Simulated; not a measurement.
# CdH6: one candidate of a structure search

Aim: relax a trial structure of CdH6 and see where it ends.

Program: an electronic-structure code. Level of theory: DFT PBE, scalar-relativistic, plane waves, PAW. These are calculated values, not measurements.

**1. The system as given**

The structure is cubic, space group Pm-3m (No. 221). Conventional cell: a = 4.098 Å, b = 4.098 Å, c = 4.098 Å, α = 90.00°, β = 90.00°, γ = 90.00°. Cd (site symmetry m-3m) is surrounded by 24 H at 3.01 Å. Around H (site symmetry 4mm) lie 5 H at 1.63 to 1.75 Å.

Structure file:

```cif
data_structure
_symmetry_space_group_name_H-M 'P 1'
_symmetry_Int_Tables_number 1
_cell_length_a 4.0985
_cell_length_b 4.0985
_cell_length_c 4.0985
_cell_angle_alpha 90.000
_cell_angle_beta 90.000
_cell_angle_gamma 90.000
_cell_volume 68.84
loop_
_atom_site_label
_atom_site_type_symbol
_atom_site_fract_x
_atom_site_fract_y
_atom_site_fract_z
_atom_site_occupancy
Cd1 Cd 0.00000 0.00000 0.00000 1
H1 H 0.80113 0.50000 0.50000 1
H2 H 0.19887 0.50000 0.50000 1
H3 H 0.50000 0.50000 0.80113 1
H4 H 0.50000 0.50000 0.19887 1
H5 H 0.50000 0.19887 0.50000 1
H6 H 0.50000 0.80113 0.50000 1
```

Recipe of the guess: species swapped into a database cell of YB6 (Pm-3m, No. 221), with Cd on the Y sites and H on the B sites. Lengths come from tabulated atomic sizes and are only a guess.

**2. Probe: one point on a coarse mesh**

The input, input.yaml:

```yaml
crystal:
  lattice:
    - [4.09845192, 0.0, 0.0]
    - [0.0, 4.09845192, 0.0]
    - [0.0, 0.0, 4.09845192]
  atoms:
    - { symbol: Cd, position: [0.0, 0.0, 0.0] }
    - { symbol: H, position: [0.80113411, 0.5, 0.5] }
    - { symbol: H, position: [0.19886589, 0.5, 0.5] }
    - { symbol: H, position: [0.5, 0.5, 0.80113411] }
    - { symbol: H, position: [0.5, 0.5, 0.19886589] }
    - { symbol: H, position: [0.5, 0.19886589, 0.5] }
    - { symbol: H, position: [0.5, 0.80113411, 0.5] }
basis:
  ecutwfc: 420
kpoints:
  mp_grid: { grid: [4, 4, 4] }
hamiltonian:
  xc: pbe
scf:
  occupations: { method: gaussian, width: 0.1 }
  lower_state_search: "off"
output:
  forces: true
  stress: true
  eigenvalues: true
```

The run is started by

```bash
> dft run input.yaml --threads 1 --pin off --max-ram 2560MiB --backend cpu --events-out ev --progress --plain --runs-dir out
```

Log, cut to the lines that bear on the results:

```text
Warning: RAYON_NUM_THREADS=1 ignored (pool sized by the plan → 1); use --threads N
[...]
Pseudopotentials: kind: paw
Pseudopotential: Cd, paw, valence charge 20, recommended cutoff 420 eV (normal), Cd.paw
Pseudopotential: H, paw, valence charge 1, recommended cutoff 420 eV (normal), H.paw
Functional definition: PBE
[...]
Crystal: 7 atoms, lattice volume = 68.843 Å³
Basis set: ecut = 420 eV, 1357 PW (Γ), exchange–correlation on 60×60×60 points (8 copies of the dense FFT grid, shifted against one another)
Bands: 20, of which v1, the nominal top of the filled ones, is band 13 counted from 1 (12 counted from 0)
Symmetry: 48 space group operations
Space group: Pm-3m (ITA 221), of the structure as read, at distance tolerance 4.1e-5 Å
[...]
  atom   2  H      1.34753188    -0.00000000     0.00000000
  atom   3  H     -1.34753188     0.00000000     0.00000000
  atom   4  H     -0.00000000     0.00000000     1.34753188
  atom   5  H     -0.00000000     0.00000000    -1.34753188
  atom   6  H     -0.00000000    -1.34753188     0.00000000
  atom   7  H      0.00000000     1.34753188     0.00000000
[...]
--- Stress (GPa, compression-positive) ---
      -11.460935       0.000000       0.000000
        0.000000     -11.460935      -0.000000
        0.000000       0.000000     -11.460935
  P = ⅓ Tr σ = -11.4609 GPa (-114.609 kbar)
--- Band table (eV; the first three rows and the last of 10) ---
  k-point 0: bands = ["-98.5980", "-59.6639", "-59.6639", "-59.6639", "-5.7228", "-4.5843", "-4.5843", "-4.4280", "-4.4280", "-4.4280", "2.7832", "2.7832", "2.9071", "3.5271", "3.5271", "3.5271", "10.5435", "10.5435", "10.5435", "14.9090"]
[...]
```

Run time: 2.1 s. Hardware: 1 thread of Intel Xeon at 2.50GHz (Skylake/Cascade Lake), shared host; peak memory 0.31 GiB.

From the probe: pressure -11.5 GPa, largest force 1.35 eV/Å, gap on this mesh none (metal). A cheap, loose relaxation comes first.

[end of part 1 of 4]
